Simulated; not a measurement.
**TaCu3H6: one candidate of a structure search**

Aim: relax a trial structure of TaCu3H6 and see where it ends.

Computed with an electronic-structure code (DFT PBE, scalar-relativistic, plane waves, PAW, unless a step's input says otherwise).

## Step 1: The starting structure

Symmetry: Fm-3m, No. 225, cubic system. Conventional cell: a = 7.675 Å, b = 7.675 Å, c = 7.675 Å, α = 90.00°, β = 90.00°, γ = 90.00°. Ta (site symmetry m-3m) is surrounded by 6 H at 1.66 Å. Cu (site symmetry -43m) has 12 H at 2.73 Å as nearest neighbours. Cu (site symmetry m-3m) has 6 H at 2.18 Å as nearest neighbours. Around H (site symmetry 4mm) lie 1 Ta at 1.66 Å and 1 Cu at 2.18 Å.

Structure file:

```
CELL_PARAMETERS angstrom
0.00000 3.83735 3.83735
3.83735 0.00000 3.83735
3.83735 3.83735 0.00000
ATOMIC_POSITIONS crystal
Ta 0.00000 0.00000 0.00000
Cu 0.75000 0.75000 0.75000
Cu 0.25000 0.25000 0.25000
Cu 0.50000 0.50000 0.50000
H 0.78350 0.21650 0.21650
H 0.21650 0.21650 0.78350
H 0.21650 0.78350 0.78350
H 0.21650 0.78350 0.21650
H 0.78350 0.21650 0.78350
H 0.78350 0.78350 0.21650
```

The cell is invented: species swapped into a database cell of Cs3ScCl6 (Fm-3m, No. 225), with Cu on the Cs sites, Ta on the Sc sites and H on the Cl sites. Its size is a rough estimate.

## Step 2: The guess as it stands, on a coarse mesh

input.yaml reads:

```yaml
crystal:
  lattice:
    - [0.0, 3.83735293, 3.83735293]
    - [3.83735293, 0.0, 3.83735293]
    - [3.83735293, 3.83735293, 0.0]
  atoms:
    - { symbol: Ta, position: [0.0, 0.0, 0.0] }
    - { symbol: Cu, position: [0.75, 0.75, 0.75] }
    - { symbol: Cu, position: [0.25, 0.25, 0.25] }
    - { symbol: Cu, position: [0.5, 0.5, 0.5] }
    - { symbol: H, position: [0.78350399, 0.21649601, 0.21649601] }
    - { symbol: H, position: [0.21649601, 0.21649601, 0.78350399] }
    - { symbol: H, position: [0.21649601, 0.78350399, 0.78350399] }
    - { symbol: H, position: [0.21649601, 0.78350399, 0.21649601] }
    - { symbol: H, position: [0.78350399, 0.21649601, 0.78350399] }
    - { symbol: H, position: [0.78350399, 0.78350399, 0.21649601] }
basis:
  ecutwfc: 420
kpoints:
  mp_grid: { grid: [4, 4, 4] }
hamiltonian:
  xc: pbe
scf:
  occupations: { method: gaussian, width: 0.1 }
  lower_state_search: "off"
output:
  forces: true
  stress: true
  eigenvalues: true
```

The run is started by

```sh
$ dft run input.yaml --threads 1 --pin off --max-ram 2048MiB --backend cpu --events-out ev --progress --plain --runs-dir out
```

The program printed (excerpt; [...] marks lines left out):

```text
[...]
SCF converged after 9 iterations
Free energy (F): -29893.642875 eV
[...]
E sigma→0 (E₀):  -29893.633569 eV
Entropy (-TS):   -0.018613 eV (-1.861 meV/atom)
Fermi energy:    6.933996 eV
[...]
--- Forces (eV/Å), atoms counted from 1 ---
  atom   1  Ta    -0.00000000     0.00000000     0.00000000
  atom   2  Cu    -0.00000000     0.00000000     0.00000000
  atom   3  Cu    -0.00000000     0.00000000    -0.00000000
  atom   4  Cu     0.00000000    -0.00000000     0.00000000
  atom   5  H      3.66206800    -0.00000000    -0.00000000
  atom   6  H     -0.00000000     0.00000000     3.66206800
  atom   7  H     -3.66206800     0.00000000    -0.00000000
  atom   8  H     -0.00000000     3.66206800     0.00000000
[...]
--- Stress (GPa, compression-positive) ---
        1.463039       0.000000       0.000000
       -0.000000       1.463039       0.000000
       -0.000000      -0.000000       1.463039
  P = ⅓ Tr σ = 1.4630 GPa (14.630 kbar)
--- Band table (eV; the first three rows and the last of 8) ---
[...]
```

Run time: 2.5 s. Hardware: 1 thread of Arm Neoverse V2, shared host; peak memory 0.38 GiB.

From the probe: pressure 1.5 GPa, largest force 3.66 eV/Å, gap on this mesh none (metal). A guess like this is first relaxed loosely on the coarse mesh.

[end of part 1 of 4]
